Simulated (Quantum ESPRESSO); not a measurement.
# FeAs2 (Lollingite) (Pnnm) in Quantum ESPRESSO: band structure with LDA

Aim: the band structure of FeAs2 (Lollingite) with LDA.

Everything below comes from runs of Quantum ESPRESSO 7.5. Logs are shortened: lines on timing, memory, paths and dates and some standing lists are left out, and cuts for length are marked.

### Step 1. The crystal as given

Symmetry: Pnnm, No. 58, orthorhombic system. Conventional cell: a = 5.301 Å, b = 5.986 Å, c = 2.882 Å, α = 90.00°, β = 90.00°, γ = 90.00°. As (site symmetry m) has 3 Fe at 2.36 to 2.39 Å and 1 As at 2.49 Å as nearest neighbours. Fe (site symmetry 2/m) has 6 As at 2.36 to 2.39 Å as nearest neighbours.

### Step 2. Band structure, LDA, collinear spin, ferromagnetic start

File pw.in:

```
&CONTROL
  calculation = 'scf'
  prefix = 'pwscf'
  outdir = './tmp'
  pseudo_dir = './pseudo'
  tprnfor = .true.
  tstress = .true.
  disk_io = 'low'
/
&SYSTEM
  ibrav = 0
  celldm(1) = 8
  nat = 6
  ntyp = 2
  ecutwfc = 56
  ecutrho = 448
  nbnd = 39
  occupations = 'smearing'
  smearing = 'fd'
  degauss = 0.00367493
  nspin = 2
  starting_magnetization(1) = 0
  starting_magnetization(2) = 0.1875
/
&ELECTRONS
  conv_thr = 1.2d-09
  electron_maxstep = 120
  mixing_beta = 0.3
/
ATOMIC_SPECIES
As    74.9216 as_lda_v1.uspp.F.UPF
Fe    55.8450 fe_lda_v1.5.uspp.F.UPF
CELL_PARAMETERS alat
  1.2522270164833   0.0000000000000   0.0000000000000
  0.0000000000000   1.4139403295981   0.0000000000000
  0.0000000000000   0.0000000000000   0.6808210795495
ATOMIC_POSITIONS crystal
As     0.3237000000    0.8624000000    0.5000000000
As     0.6763000000    0.1376000000    0.5000000000
As     0.8237000000    0.6376000000    0.0000000000
As     0.1763000000    0.3624000000    0.0000000000
Fe     0.5000000000    0.5000000000    0.5000000000
Fe     0.0000000000    0.0000000000    0.0000000000
K_POINTS automatic
5 5 9 0 0 0
```

File bands.in:

```
&CONTROL
  calculation = 'bands'
  prefix = 'pwscf'
  outdir = './tmp'
  pseudo_dir = './pseudo'
  disk_io = 'low'
  verbosity = 'high'
/
&SYSTEM
  ibrav = 0
  celldm(1) = 8
  nat = 6
  ntyp = 2
  ecutwfc = 56
  ecutrho = 448
  nbnd = 39
  occupations = 'smearing'
  smearing = 'fd'
  degauss = 0.00367493
  nspin = 2
  starting_magnetization(1) = 0
  starting_magnetization(2) = 0.1875
/
&ELECTRONS
  conv_thr = 1d-08
  electron_maxstep = 120
  mixing_beta = 0.3
  diago_full_acc = .true.
  startingwfc = 'random'
/
ATOMIC_SPECIES
As    74.9216 as_lda_v1.uspp.F.UPF
Fe    55.8450 fe_lda_v1.5.uspp.F.UPF
CELL_PARAMETERS alat
  1.2522270164833   0.0000000000000   0.0000000000000
  0.0000000000000   1.4139403295981   0.0000000000000
  0.0000000000000   0.0000000000000   0.6808210795495
ATOMIC_POSITIONS crystal
As     0.3237000000    0.8624000000    0.5000000000
As     0.6763000000    0.1376000000    0.5000000000
As     0.8237000000    0.6376000000    0.0000000000
As     0.1763000000    0.3624000000    0.0000000000
Fe     0.5000000000    0.5000000000    0.5000000000
Fe     0.0000000000    0.0000000000    0.0000000000
K_POINTS crystal
60
 0.0000000000  0.0000000000  0.0000000000 1
 0.0000000000  0.0000000000  0.0833333333 1
 0.0000000000  0.0000000000  0.1666666667 1
 0.0000000000  0.0000000000  0.2500000000 1
 0.0000000000  0.0000000000  0.3333333333 1
 0.0000000000  0.0000000000  0.4166666667 1
 0.0000000000  0.0000000000  0.5000000000 1
 0.1666666667  0.0000000000  0.5000000000 1
 0.3333333333  0.0000000000  0.5000000000 1
 0.5000000000  0.0000000000  0.5000000000 1
 0.5000000000  0.0000000000  0.4285714286 1
 0.5000000000  0.0000000000  0.3571428571 1
 0.5000000000  0.0000000000  0.2857142857 1
 0.5000000000  0.0000000000  0.2142857143 1
 0.5000000000  0.0000000000  0.1428571429 1
 0.5000000000  0.0000000000  0.0714285714 1
 0.5000000000  0.0000000000  0.0000000000 1
 0.3333333333  0.0000000000  0.0000000000 1
 0.1666666667  0.0000000000  0.0000000000 1
 0.0000000000  0.0000000000  0.0000000000 1
 0.0000000000  0.1666666667  0.0000000000 1
 0.0000000000  0.3333333333  0.0000000000 1
 0.0000000000  0.5000000000  0.0000000000 1
 0.0000000000  0.5000000000  0.0714285714 1
 0.0000000000  0.5000000000  0.1428571429 1
 0.0000000000  0.5000000000  0.2142857143 1
 0.0000000000  0.5000000000  0.2857142857 1
 0.0000000000  0.5000000000  0.3571428571 1
 0.0000000000  0.5000000000  0.4285714286 1
 0.0000000000  0.5000000000  0.5000000000 1
 0.1250000000  0.5000000000  0.5000000000 1
 0.2500000000  0.5000000000  0.5000000000 1
 0.3750000000  0.5000000000  0.5000000000 1
 0.5000000000  0.5000000000  0.5000000000 1
 0.5000000000  0.5000000000  0.4375000000 1
 0.5000000000  0.5000000000  0.3750000000 1
 0.5000000000  0.5000000000  0.3125000000 1
 0.5000000000  0.5000000000  0.2500000000 1
 0.5000000000  0.5000000000  0.1875000000 1
 0.5000000000  0.5000000000  0.1250000000 1
 0.5000000000  0.5000000000  0.0625000000 1
 0.5000000000  0.5000000000  0.0000000000 1
 0.3750000000  0.5000000000  0.0000000000 1
 0.2500000000  0.5000000000  0.0000000000 1
 0.1250000000  0.5000000000  0.0000000000 1
 0.0000000000  0.5000000000  0.0000000000 1
 0.5000000000  0.0000000000  0.0000000000 1
 0.5000000000  0.1250000000  0.0000000000 1
 0.5000000000  0.2500000000  0.0000000000 1
 0.5000000000  0.3750000000  0.0000000000 1
 0.5000000000  0.5000000000  0.0000000000 1
 0.0000000000  0.5000000000  0.5000000000 1
 0.0000000000  0.3750000000  0.5000000000 1
 0.0000000000  0.2500000000  0.5000000000 1
 0.0000000000  0.1250000000  0.5000000000 1
 0.0000000000  0.0000000000  0.5000000000 1
 0.5000000000  0.0000000000  0.5000000000 1
 0.5000000000  0.1666666667  0.5000000000 1
 0.5000000000  0.3333333333  0.5000000000 1
 0.5000000000  0.5000000000  0.5000000000 1
```

Potentials or basis: GBRV 1.5 LDA.

Run with:

```bash
> OMP_NUM_THREADS=1 mpirun -n 2 pw.x -nk 2 -in pw.in > pw.out
> OMP_NUM_THREADS=1 mpirun -n 2 pw.x -nk 2 -in bands.in > bands.out
```

pw.out:

```text
This program is part of the open-source Quantum ESPRESSO suite
     for quantum simulation of materials; please cite
[... 13 lines left out ...]
     --------------------
     sticks:   dense  smooth     PW     G-vecs:    dense   smooth      PW
     Sum        4039    2003    589                98735    34907    5495

     Using Slab Decomposition

     bravais-lattice index     =            0
     lattice parameter (alat)  =       8.0000  a.u.
     unit-cell volume          =     617.1875 (a.u.)^3
     number of atoms/cell      =            6
     number of atomic types    =            2
     number of electrons       =        52.00
     number of Kohn-Sham states=           39
     kinetic-energy cutoff     =      56.0000  Ry
     charge density cutoff     =     448.0000  Ry
     scf convergence threshold =      1.2E-09
     mixing beta               =       0.3000
     number of iterations used =            8  plain     mixing
     Exchange-correlation=  SLA  PZ   NOGX NOGC
                           (   1   1   0   0   0   0   0)

     celldm(1)=   8.000000  celldm(2)=   0.000000  celldm(3)=   0.000000
     celldm(4)=   0.000000  celldm(5)=   0.000000  celldm(6)=   0.000000

     crystal axes: (cart. coord. in units of alat)
               a(1) = (   1.252227   0.000000   0.000000 )
               a(2) = (   0.000000   1.413940   0.000000 )
               a(3) = (   0.000000   0.000000   0.680821 )

     reciprocal axes: (cart. coord. in units 2 pi/alat)
               b(1) = (  0.798577  0.000000  0.000000 )
               b(2) = (  0.000000  0.707243  0.000000 )
               b(3) = (  0.000000  0.000000  1.468815 )

     PseudoPot. # 1 for As read from file:
     as_lda_v1.uspp.F.UPF
     Pseudo is Ultrasoft + core correction, Zval =  5.0
     Generated by new atomic code, or converted to UPF format
     Using radial grid of  875 points,  6 beta functions with:
                l(1) =   0
                l(2) =   0
                l(3) =   1
                l(4) =   1
                l(5) =   2
                l(6) =   2
     Q(r) pseudized with  8 coefficients,  rinner =    1.300   1.300   1.300
                                                       1.300   1.300

     PseudoPot. # 2 for Fe read from file:
     fe_lda_v1.5.uspp.F.UPF
     Pseudo is Ultrasoft + core correction, Zval = 16.0
     Generated by new atomic code, or converted to UPF format
     Using radial grid of  861 points,  6 beta functions with:
                l(1) =   0
                l(2) =   0
                l(3) =   1
                l(4) =   1
                l(5) =   2
                l(6) =   2
     Q(r) pseudized with  8 coefficients,  rinner =    1.000   1.000   1.000
                                                       1.000   1.000

     atomic species   valence    mass     pseudopotential
     As                5.00    74.92160     As( 1.00)
     Fe               16.00    55.84500     Fe( 1.00)

     Starting magnetic structure
     atomic species   magnetization
     As              0.000
     Fe              0.188

      8 Sym. Ops., with inversion, found ( 4 have fractional translation)

   Cartesian axes

     site n.     atom                  positions (alat units)
         1        As     tau(   1) = (   0.4053459   1.2193821   0.3404105  )
         2        As     tau(   2) = (   0.8468811   0.1945582   0.3404105  )
         3        As     tau(   3) = (   1.0314594   0.9015284   0.0000000  )
         4        As     tau(   4) = (   0.2207676   0.5124120   0.0000000  )
         5        Fe     tau(   5) = (   0.6261135   0.7069702   0.3404105  )
         6        Fe     tau(   6) = (   0.0000000   0.0000000   0.0000000  )

     number of k points=    45  Fermi-Dirac smearing, width (Ry)=  0.0037
                       cart. coord. in units 2pi/alat
        k(    1) = (   0.0000000   0.0000000   0.0000000), wk =   0.0044444
        k(    2) = (   0.0000000   0.0000000   0.1632016), wk =   0.0088889
        k(    3) = (   0.0000000   0.0000000   0.3264033), wk =   0.0088889
        k(    4) = (   0.0000000   0.0000000   0.4896049), wk =   0.0088889
        k(    5) = (   0.0000000   0.0000000   0.6528065), wk =   0.0088889
        k(    6) = (   0.0000000   0.1414487   0.0000000), wk =   0.0088889
[... 37 lines left out ...]
        k(   44) = (   0.3194309   0.2828974   0.4896049), wk =   0.0355556
        k(   45) = (   0.3194309   0.2828974   0.6528065), wk =   0.0355556

     Dense  grid:    98735 G-vectors     FFT dimensions: (  72,  80,  40)

     Smooth grid:    34907 G-vectors     FFT dimensions: (  48,  54,  30)

     Check: negative core charge=   -0.000006
     Generating pointlists ...
     new r_m :   0.2302 (alat units)  1.8412 (a.u.) for type    1
     new r_m :   0.2302 (alat units)  1.8412 (a.u.) for type    2

     Initial potential from superposition of free atoms

     starting charge      49.9992, renormalised to      52.0000
     Starting wfcs are   42 randomized atomic wfcs

     Self-consistent Calculation

     iteration #  1     ecut=    56.00 Ry     beta= 0.30
     Davidson diagonalization with overlap
     ethr =  1.00E-02,  avg # of iterations =  5.5

     total energy              =    -659.87336873 Ry
     estimated scf accuracy    <       0.72387860 Ry

     total magnetization       =     2.35 Bohr mag/cell
     absolute magnetization    =     3.85 Bohr mag/cell
[... 158 lines left out ...]
     total magnetization       =    -0.00 Bohr mag/cell
     absolute magnetization    =     0.00 Bohr mag/cell

     iteration # 18     ecut=    56.00 Ry     beta= 0.30
     Davidson diagonalization with overlap
     ethr =  5.76E-12,  avg # of iterations =  2.4

     Magnetic moment per site  (integrated on atomic sphere of radius R)
     atom   1 (R=0.230)  charge=  2.4810  magn=  0.0000
     atom   2 (R=0.230)  charge=  2.4810  magn=  0.0000
     atom   3 (R=0.230)  charge=  2.4810  magn=  0.0000
     atom   4 (R=0.230)  charge=  2.4810  magn=  0.0000
     atom   5 (R=0.230)  charge= 14.3009  magn= -0.0000
     atom   6 (R=0.230)  charge= 14.3009  magn= -0.0000

     End of self-consistent calculation

 ------ SPIN UP ------------

          k = 0.0000 0.0000 0.0000 (  4381 PWs)   bands (ev):

   -74.4069 -74.4069 -41.0394 -41.0390 -40.9924 -40.9916 -40.6569 -40.6556
    -3.1695  -0.6633   0.3292   0.8020   5.0002   5.9284   7.1931   7.6733
     8.0258   8.5203   9.5826   9.9717  10.1276  10.1453  10.6409  10.9975
    11.0385  11.1236  12.8145  13.6924  15.4067  15.9254  15.9445  16.1410
    17.5942  17.6036  17.9115  19.7436  20.1598  22.3012  22.9196

          k = 0.0000 0.0000 0.1632 (  4351 PWs)   bands (ev):
[... 345 lines left out ...]
   -74.4023 -74.4023 -41.0974 -41.0974 -40.9847 -40.9847 -40.6510 -40.6510
     0.3736   0.4808   2.3064   2.3421   5.3820   5.6021   6.2259   6.3719
     8.3596   8.5010   8.7691   8.8737   9.6546   9.9675  10.3988  10.4302
    10.9774  11.0694  11.7661  11.8367  13.3484  13.4659  14.2906  14.6211
    15.2788  15.6706  17.3014  17.6845  18.4114  18.6391  19.1035

 ------ SPIN DOWN ----------

          k = 0.0000 0.0000 0.0000 (  4381 PWs)   bands (ev):

   -74.4070 -74.4069 -41.0394 -41.0391 -40.9925 -40.9917 -40.6569 -40.6556
    -3.1695  -0.6633   0.3292   0.8021   5.0002   5.9284   7.1932   7.6733
     8.0259   8.5203   9.5825   9.9717  10.1276  10.1452  10.6409  10.9975
    11.0385  11.1235  12.8144  13.6925  15.4067  15.9254  15.9446  16.1410
    17.5942  17.6036  17.9115  19.7437  20.1598  22.3012  22.9202

          k = 0.0000 0.0000 0.1632 (  4351 PWs)   bands (ev):
[... 345 lines left out ...]
   -74.4023 -74.4023 -41.0975 -41.0975 -40.9847 -40.9847 -40.6510 -40.6510
     0.3736   0.4808   2.3065   2.3421   5.3820   5.6021   6.2259   6.3720
     8.3596   8.5010   8.7691   8.8737   9.6546   9.9675  10.3988  10.4302
    10.9774  11.0694  11.7660  11.8366  13.3484  13.4659  14.2906  14.6211
    15.2788  15.6706  17.3014  17.6845  18.4115  18.6391  19.1035

     the Fermi energy is    11.3660 ev

!    total energy              =    -659.99931900 Ry
     estimated scf accuracy    <          4.2E-10 Ry
     smearing contrib. (-TS)   =      -0.00023673 Ry
     internal energy E=F+TS    =    -659.99908227 Ry

     The total energy is F=E-TS. E is the sum of the following terms:
     one-electron contribution =    -377.15767015 Ry
     hartree contribution      =     214.04940984 Ry
     xc contribution           =    -182.38610604 Ry
     ewald contribution        =    -314.50471592 Ry

     total magnetization       =    -0.00 Bohr mag/cell
     absolute magnetization    =     0.00 Bohr mag/cell

     convergence has been achieved in  18 iterations

     Forces acting on atoms (cartesian axes, Ry/au):

     atom    1 type  1   force =    -0.01458249   -0.00618479    0.00000000
     atom    2 type  1   force =     0.01458249    0.00618479    0.00000000
     atom    3 type  1   force =    -0.01458249    0.00618479    0.00000000
     atom    4 type  1   force =     0.01458249   -0.00618479    0.00000000
     atom    5 type  2   force =     0.00000000    0.00000000    0.00000000
     atom    6 type  2   force =     0.00000000    0.00000000    0.00000000

     Total force =     0.031680     Total SCF correction =     0.000004

     Computing stress (Cartesian axis) and pressure

          total   stress  (Ry/bohr**3)                   (kbar)     P=      -82.70
  -0.00059844   0.00000000   0.00000000          -88.03        0.00        0.00
   0.00000000  -0.00057597   0.00000000            0.00      -84.73        0.00
   0.00000000   0.00000000  -0.00051216            0.00        0.00      -75.34

=------------------------------------------------------------------------------=
   JOB DONE.
=------------------------------------------------------------------------------=
```

Wall time 9.9 min (2 MPI ranks of Arm Neoverse V2, shared host); peak memory 0.76 GiB.

Results:

| Item | Value |
| --- | --- |
| Free energy | -8979.7482 eV |
| Pressure | -8.3 GPa |
| Largest force | 0.407 eV/Å |
| Band gap on the k mesh | 0.28 eV, indirect (least direct gap 0.51 eV) |
| Band gap along the path | 0.27 eV, indirect (least direct gap 0.60 eV) |
| Net moment | 0.00 μB per cell |
| Absolute moment | 0.00 μB per cell |
| Valence electrons inside the program's atomic spheres | As 2.48; Fe 14.30 |

Forces in eV/Å, atoms in the order of the input:
```
As  -0.375 -0.159  0.000
As   0.375  0.159  0.000
As  -0.375  0.159  0.000
As   0.375 -0.159  0.000
Fe   0.000  0.000  0.000
Fe   0.000  0.000  0.000
```

Levels at the corners of the path, in eV from the valence-band top:
Spin up:
```tsv
point	band 24	band 25	band 26	band 27	band 28	band 29
Γ	-0.20	-0.16	-0.07	1.62	2.50	4.21
X	-0.92	-0.32	-0.32	0.56	0.56	1.88
S	-0.90	-0.45	-0.45	0.83	0.83	1.78
Y	-0.58	-0.16	-0.16	3.18	3.18	3.61
Γ	-0.20	-0.16	-0.07	1.62	2.50	4.21
Z	-0.24	-0.20	-0.20	2.41	2.41	2.93
U	-0.94	-0.38	-0.38	0.53	0.53	0.88
R	-0.80	-0.03	-0.03	0.59	0.59	2.46
T	-1.02	-0.12	-0.12	1.35	1.35	4.35
Z	-0.24	-0.20	-0.20	2.41	2.41	2.93
Y	-0.58	-0.16	-0.16	3.18	3.18	3.61
T	-1.02	-0.12	-0.12	1.35	1.35	4.35
U	-0.94	-0.38	-0.38	0.53	0.53	0.88
X	-0.92	-0.32	-0.32	0.56	0.56	1.88
S	-0.90	-0.45	-0.45	0.83	0.83	1.78
R	-0.80	-0.03	-0.03	0.59	0.59	2.46
```
Spin down:
```
point  band 24  band 25  band 26  band 27  band 28  band 29
    Γ    -0.20    -0.16    -0.07     1.62     2.50     4.21
    X    -0.92    -0.32    -0.32     0.56     0.56     1.88
    S    -0.90    -0.45    -0.45     0.83     0.83     1.78
    Y    -0.58    -0.16    -0.16     3.18     3.18     3.61
    Γ    -0.20    -0.16    -0.07     1.62     2.50     4.21
    Z    -0.24    -0.20    -0.20     2.41     2.41     2.93
    U    -0.94    -0.38    -0.38     0.53     0.53     0.88
    R    -0.80    -0.03    -0.03     0.59     0.59     2.46
    T    -1.02    -0.12    -0.12     1.35     1.35     4.35
    Z    -0.24    -0.20    -0.20     2.41     2.41     2.93
    Y    -0.58    -0.16    -0.16     3.18     3.18     3.61
    T    -1.02    -0.12    -0.12     1.35     1.35     4.35
    U    -0.94    -0.38    -0.38     0.53     0.53     0.88
    X    -0.92    -0.32    -0.32     0.56     0.56     1.88
    S    -0.90    -0.45    -0.45     0.83     0.83     1.78
    R    -0.80    -0.03    -0.03     0.59     0.59     2.46
```

Caveat: the starting moments collapsed, and a magnetic state may lie lower; some levels on the path didn't converge. 
